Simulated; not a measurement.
# AsH₂+ (singlet): one geometry, many settings at scale of all distances = 1.307, part 2 of 2

Gaussian basis; the settings change from run to run. Earlier steps stand in the parts before.

**6. CCSD(T) on RHF/STO-3G**

in.yaml reads:

```yaml
crystal:
  periodic: [false, false, false]
  atoms:
    - {symbol: As, position_ang: [0.000000, -0.036735, 0.000000]}
    - {symbol: H, position_ang: [0.000000, 1.365282, -1.425806]}
    - {symbol: H, position_ang: [0.000000, 1.365279, 1.425808]}
basis:
  gaussian: {orbitals: STO-3G}
total_charge: 1
magnetization: {spin_polarized: false}
correlation: {method: ccsd_t, electrons: all}
```

Run with:

```
$ dft run in.yaml --threads 1 --pin off --events-out ev --progress --plain --max-ram 2393MiB
```

What it wrote:

```text
Functional definition: HF
  name "HF"
  cite "Fock, Z. Phys. 61, 126 (1930) doi:10.1007/BF01340294"
  parent pbe
  exchange = exact_x
  correlation = 0
195 factors; integrals over basis functions are off by at most 1.2e-5 eV
mean field evaluation 1: about -60137.3540 eV, gradient 4.9e0 eV
mean field evaluation 2: about -60137.3471 eV, gradient 4.9e0 eV
mean field evaluation 4: about -60137.5165 eV, gradient 3.0e-1 eV
mean field evaluation 8: about -60137.5175 eV, gradient 6.8e-7 eV
mean field evaluation 16: about -60137.5175 eV, gradient 4.4e-3 eV
mean field -60137.51753958 eV, -2210.0130069063 hartree, gradient 3.2e-6 eV, S^2 0.000000; 1 other end points of the search recorded, 0 dependent functions left out; unrestricted orbitals would lower it
reference -60137.51753958 eV, -2210.0130069063 hartree; 17, 17 occupied and 3, 3 virtual orbitals, 195 factors
second order -1.61257216 eV of doubles, -0.00000000 eV of singles
cycle   1  -2.23624649 eV  change   -6.2e-1 eV  update   1.0e-1
cycle   2  -2.75963273 eV  change   -5.2e-1 eV  update   4.8e-2
cycle   3  -2.76517137 eV  change   -5.5e-3 eV  update   8.1e-3
cycle   4  -2.77271921 eV  change   -7.5e-3 eV  update   4.1e-3
cycle   5  -2.77428659 eV  change   -1.6e-3 eV  update   1.3e-3
cycle   6  -2.77375421 eV  change    5.3e-4 eV  update   4.7e-4
cycle   7  -2.77404911 eV  change   -2.9e-4 eV  update   2.1e-4
cycle   8  -2.77421473 eV  change   -1.7e-4 eV  update   4.9e-5
cycle   9  -2.77419472 eV  change    2.0e-5 eV  update   2.0e-5
perturbative correction -0.00606121 eV, -0.0002227454 hartree
Total energy: -60140.29779552 eV, -2210.1151794274 hartree
```

It took 0.21 s on 1 thread of Arm Neoverse V2, shared host.

From the report: correlation -2.7803 eV; T1 0.009; largest double amplitude 0.17.

**7. BCCD(T) on RHF/cc-pVDZ**

Changes to in.yaml since step 6:

```diff
@@ -7,5 +7,7 @@
 basis:
-  gaussian: {orbitals: STO-3G}
+  gaussian: {orbitals: cc-pVDZ}
 total_charge: 1
 magnetization: {spin_polarized: false}
-correlation: {method: ccsd_t, electrons: all}
+correlation: {method: bccd_t, electrons: valence}
+scf: {lower_state_search: full}
+output: {forces: true}
```

The command is unchanged.

What it wrote:

```text
Functional definition: HF
  name "HF"
  cite "Fock, Z. Phys. 61, 126 (1930) doi:10.1007/BF01340294"
  parent pbe
  exchange = exact_x
  correlation = 0
421 factors; integrals over basis functions are off by at most 4.9e-4 eV
mean field evaluation 1: about -60814.2109 eV, gradient 5.6e0 eV
mean field evaluation 2: about -60814.2109 eV, gradient 5.6e0 eV
mean field evaluation 4: about -60814.3733 eV, gradient 4.4e-1 eV
mean field evaluation 8: about -60814.3750 eV, gradient 2.0e-6 eV
mean field evaluation 16: about -60814.3749 eV, gradient 1.2e-1 eV
mean field -60814.37503669 eV, -2234.8870611345 hartree, gradient 1.4e-6 eV, S^2 0.000000; 0 other end points of the search recorded, 0 dependent functions left out; unrestricted orbitals would lower it
9 core orbitals not correlated: weight in the atoms' cores, before any rotation towards them, 1.000 or more for the frozen orbitals, at most 0.000 for the correlated occupied ones
reference -60814.37503669 eV, -2234.8870611345 hartree; 8, 8 occupied and 20, 20 virtual orbitals, 421 factors
second order -3.10462571 eV of doubles, -0.00000000 eV of singles
cycle   1  -3.67374190 eV  change   -5.7e-1 eV  update   8.2e-2
cycle   2  -4.04331768 eV  change   -3.7e-1 eV  update   4.0e-2
cycle   3  -4.06044415 eV  change   -1.7e-2 eV  update   9.8e-3
cycle   4  -4.06476569 eV  change   -4.3e-3 eV  update   3.8e-3
cycle   5  -4.06497076 eV  change   -2.1e-4 eV  update   1.6e-3
cycle   6  -4.06419929 eV  change    7.7e-4 eV  update   5.8e-4
cycle   7  -4.06418590 eV  change    1.3e-5 eV  update   1.6e-4
cycle   8  -4.06432180 eV  change   -1.4e-4 eV  update   5.5e-5
cycle   9  -4.06428739 eV  change    3.4e-5 eV  update   1.8e-5
cycle  10  -4.06429737 eV  change   -1.0e-5 eV  update   5.5e-6
cycle  11  -4.06429631 eV  change    1.1e-6 eV  update   1.8e-6
perturbative correction -0.12705521 eV, -0.0046691929 hartree
the calculation of the forces begins
Total energy: -60818.56638822 eV, -2235.0410904621 hartree
Atom 0 at     0.000000    -0.036735     0.000000 Å, force    -0.000000     4.107369     0.000004 eV/Å
Atom 1 at     0.000000     1.365282    -1.425806 Å, force     0.000000    -2.053686     2.146952 eV/Å
Atom 2 at     0.000000     1.365279     1.425808 Å, force    -0.000000    -2.053682    -2.146956 eV/Å
Dipole moment:     0.000000     0.183887     0.000000 e Å
```

It took 1.1 s on 1 thread of Arm Neoverse V2, shared host.

From the report: correlation -4.1914 eV; largest double amplitude 0.12.

**8. CCSD on RHF/cc-pVDZ**

Changes to in.yaml since step 7:

```diff
@@ -10,4 +10,2 @@
 magnetization: {spin_polarized: false}
-correlation: {method: bccd_t, electrons: valence}
-scf: {lower_state_search: full}
-output: {forces: true}
+correlation: {method: ccsd, electrons: all}
```

The command is unchanged.

What it wrote:

```text
Functional definition: HF
  name "HF"
  cite "Fock, Z. Phys. 61, 126 (1930) doi:10.1007/BF01340294"
  parent pbe
  exchange = exact_x
  correlation = 0
421 factors; integrals over basis functions are off by at most 4.9e-4 eV
mean field evaluation 1: about -60814.2109 eV, gradient 5.6e0 eV
mean field evaluation 2: about -60814.2109 eV, gradient 5.6e0 eV
mean field evaluation 4: about -60814.3733 eV, gradient 4.4e-1 eV
mean field evaluation 8: about -60814.3750 eV, gradient 2.0e-6 eV
mean field evaluation 16: about -60814.3749 eV, gradient 1.2e-1 eV
mean field -60814.37503669 eV, -2234.8870611345 hartree, gradient 1.4e-6 eV, S^2 0.000000; 0 other end points of the search recorded, 0 dependent functions left out; unrestricted orbitals would lower it
reference -60814.37503669 eV, -2234.8870611345 hartree; 17, 17 occupied and 20, 20 virtual orbitals, 421 factors
second order -3.35734878 eV of doubles, -0.00000000 eV of singles
cycle   1  -3.87966289 eV  change   -5.2e-1 eV  update   8.2e-2
cycle   2  -4.26325511 eV  change   -3.8e-1 eV  update   4.0e-2
cycle   3  -4.28803583 eV  change   -2.5e-2 eV  update   1.0e-2
cycle   4  -4.29366096 eV  change   -5.6e-3 eV  update   3.7e-3
cycle   5  -4.29425107 eV  change   -5.9e-4 eV  update   1.4e-3
cycle   6  -4.29363474 eV  change    6.2e-4 eV  update   4.3e-4
cycle   7  -4.29378863 eV  change   -1.5e-4 eV  update   1.3e-4
cycle   8  -4.29384244 eV  change   -5.4e-5 eV  update   4.6e-5
cycle   9  -4.29382374 eV  change    1.9e-5 eV  update   1.5e-5
Total energy: -60818.66886043 eV, -2235.0448562463 hartree
```

It took 0.54 s on 1 thread of Arm Neoverse V2, shared host.

From the report: correlation -4.2938 eV; T1 0.009; largest double amplitude 0.12.

**9. CCSD(T) on RHF/cc-pVDZ**

Changes to in.yaml since step 8:

```diff
@@ -10,2 +10,2 @@
 magnetization: {spin_polarized: false}
-correlation: {method: ccsd, electrons: all}
+correlation: {method: ccsd_t, electrons: all}
```

Same command.

What it wrote:

```text
Functional definition: HF
  name "HF"
  cite "Fock, Z. Phys. 61, 126 (1930) doi:10.1007/BF01340294"
  parent pbe
  exchange = exact_x
  correlation = 0
421 factors; integrals over basis functions are off by at most 4.9e-4 eV
mean field evaluation 1: about -60814.2109 eV, gradient 5.6e0 eV
mean field evaluation 2: about -60814.2109 eV, gradient 5.6e0 eV
mean field evaluation 4: about -60814.3733 eV, gradient 4.4e-1 eV
mean field evaluation 8: about -60814.3750 eV, gradient 2.0e-6 eV
mean field evaluation 16: about -60814.3749 eV, gradient 1.2e-1 eV
mean field -60814.37503669 eV, -2234.8870611345 hartree, gradient 1.4e-6 eV, S^2 0.000000; 0 other end points of the search recorded, 0 dependent functions left out; unrestricted orbitals would lower it
reference -60814.37503669 eV, -2234.8870611345 hartree; 17, 17 occupied and 20, 20 virtual orbitals, 421 factors
second order -3.35734878 eV of doubles, -0.00000000 eV of singles
cycle   1  -3.87966289 eV  change   -5.2e-1 eV  update   8.2e-2
cycle   2  -4.26325511 eV  change   -3.8e-1 eV  update   4.0e-2
cycle   3  -4.28803583 eV  change   -2.5e-2 eV  update   1.0e-2
cycle   4  -4.29366096 eV  change   -5.6e-3 eV  update   3.7e-3
cycle   5  -4.29425107 eV  change   -5.9e-4 eV  update   1.4e-3
cycle   6  -4.29363474 eV  change    6.2e-4 eV  update   4.3e-4
cycle   7  -4.29378863 eV  change   -1.5e-4 eV  update   1.3e-4
cycle   8  -4.29384244 eV  change   -5.4e-5 eV  update   4.6e-5
cycle   9  -4.29382374 eV  change    1.9e-5 eV  update   1.5e-5
perturbative correction -0.13804506 eV, -0.0050730623 hartree
Total energy: -60818.80690548 eV, -2235.0499293086 hartree
```

Wall time 0.69 s (1 thread of Arm Neoverse V2, shared host).

From the report: correlation -4.4319 eV; T1 0.009; largest double amplitude 0.12.

**10. BCCD on RHF/cc-pVDZ**

Changes to in.yaml since step 9:

```diff
@@ -10,2 +10,3 @@
 magnetization: {spin_polarized: false}
-correlation: {method: ccsd_t, electrons: all}
+correlation: {method: bccd, electrons: all}
+accuracy: high
```

Same command.

What it wrote:

```text
Functional definition: HF
  name "HF"
  cite "Fock, Z. Phys. 61, 126 (1930) doi:10.1007/BF01340294"
  parent pbe
  exchange = exact_x
  correlation = 0
711 factors; integrals over basis functions are off by at most 4.5e-9 eV
mean field evaluation 1: about -60814.2063 eV, gradient 5.6e0 eV
mean field evaluation 2: about -60814.2110 eV, gradient 5.6e0 eV
mean field evaluation 4: about -60814.3742 eV, gradient 4.4e-1 eV
mean field evaluation 8: about -60814.3750 eV, gradient 4.6e-4 eV
mean field evaluation 16: about -60814.3738 eV, gradient 4.5e-1 eV
mean field -60814.37503825 eV, -2234.8870611916 hartree, gradient 3.4e-8 eV, S^2 0.000000; 0 other end points of the search recorded, 0 dependent functions left out; unrestricted orbitals would lower it
reference -60814.37503825 eV, -2234.8870611916 hartree; 17, 17 occupied and 20, 20 virtual orbitals, 711 factors
second order -3.35739046 eV of doubles, -0.00000000 eV of singles
cycle   1  -3.89499841 eV  change   -5.4e-1 eV  update   8.2e-2
cycle   2  -4.26654723 eV  change   -3.7e-1 eV  update   4.0e-2
cycle   3  -4.28588106 eV  change   -1.9e-2 eV  update   1.1e-2
cycle   4  -4.29044599 eV  change   -4.6e-3 eV  update   4.1e-3
cycle   5  -4.29112095 eV  change   -6.7e-4 eV  update   1.6e-3
cycle   6  -4.29023969 eV  change    8.8e-4 eV  update   6.4e-4
cycle   7  -4.29019943 eV  change    4.0e-5 eV  update   1.7e-4
cycle   8  -4.29033490 eV  change   -1.4e-4 eV  update   5.6e-5
cycle   9  -4.29031369 eV  change    2.1e-5 eV  update   1.9e-5
cycle  10  -4.29031559 eV  change   -1.9e-6 eV  update   6.4e-6
cycle  11  -4.29031549 eV  change    9.6e-8 eV  update   1.9e-6
cycle  12  -4.29031658 eV  change   -1.1e-6 eV  update   6.5e-7
cycle  13  -4.29031605 eV  change    5.4e-7 eV  update   2.4e-7
cycle  14  -4.29031567 eV  change    3.7e-7 eV  update   7.3e-8
cycle  15  -4.29031572 eV  change   -5.0e-8 eV  update   4.6e-8
cycle  16  -4.29031581 eV  change   -8.9e-8 eV  update   2.7e-8
cycle  17  -4.29031537 eV  change    4.4e-7 eV  update   2.1e-7
cycle  18  -4.29031520 eV  change    1.7e-7 eV  update   8.5e-8
cycle  19  -4.29031522 eV  change   -1.3e-8 eV  update   2.8e-8
cycle  20  -4.29031523 eV  change   -9.2e-9 eV  update   1.2e-8
cycle  21  -4.29031523 eV  change   -7.8e-9 eV  update   4.9e-9
cycle  22  -4.29031523 eV  change   9.2e-10 eV  update   1.8e-9
Total energy: -60818.66535348 eV, -2235.0447273683 hartree
```

Run time: 1.6 s. Hardware: 1 thread of Arm Neoverse V2, shared host.

From the report: correlation -4.2903 eV; largest double amplitude 0.12.

**11. All runs side by side**

 † marks a result that the program doubts.

| level | correlated | functions | energy (eV) | time |
| --- | --- | --- | --- | --- |
| CASSCF(6,6)/cc-pVDZ (beside a point charge, relativity set) |  | 37 | -61348.4992 | 0.66 s |
| MRCISD+Q(relaxed)(6,5)/cc-pVDZ † | valence | 37 | -60818.6375 | 2.1 s |
| CCSD(T) on RHF/6-31G | outside noble gas | 33 | -60808.2052 | 0.33 s |
| HF/def2-SVPD |  | 54 | -60807.7076 | 2.4 s |
| CCSD(T) on RHF/STO-3G | all | 20 | -60140.2978 | 0.21 s |
| BCCD(T) on RHF/cc-pVDZ | valence | 37 | -60818.5664 | 1.1 s |
| CCSD on RHF/cc-pVDZ | all | 37 | -60818.6689 | 0.54 s |
| CCSD(T) on RHF/cc-pVDZ | all | 37 | -60818.8069 | 0.69 s |
| BCCD on RHF/cc-pVDZ | all | 37 | -60818.6654 | 1.6 s |

**12. Results**

This closing draws on all 2 parts.

| quantity | value |
| --- | --- |
| runs | 9 |
| quickest | CCSD(T) on RHF/STO-3G, 0.21 s |
| slowest | HF/def2-SVPD, 2.4 s |

What this shows: Total energies in different bases, with other cores or another treatment of relativity can't be set against each other. HF/def2-SVPD took 12 times as long as CCSD(T) on RHF/STO-3G; the jobs differ in more than the method.
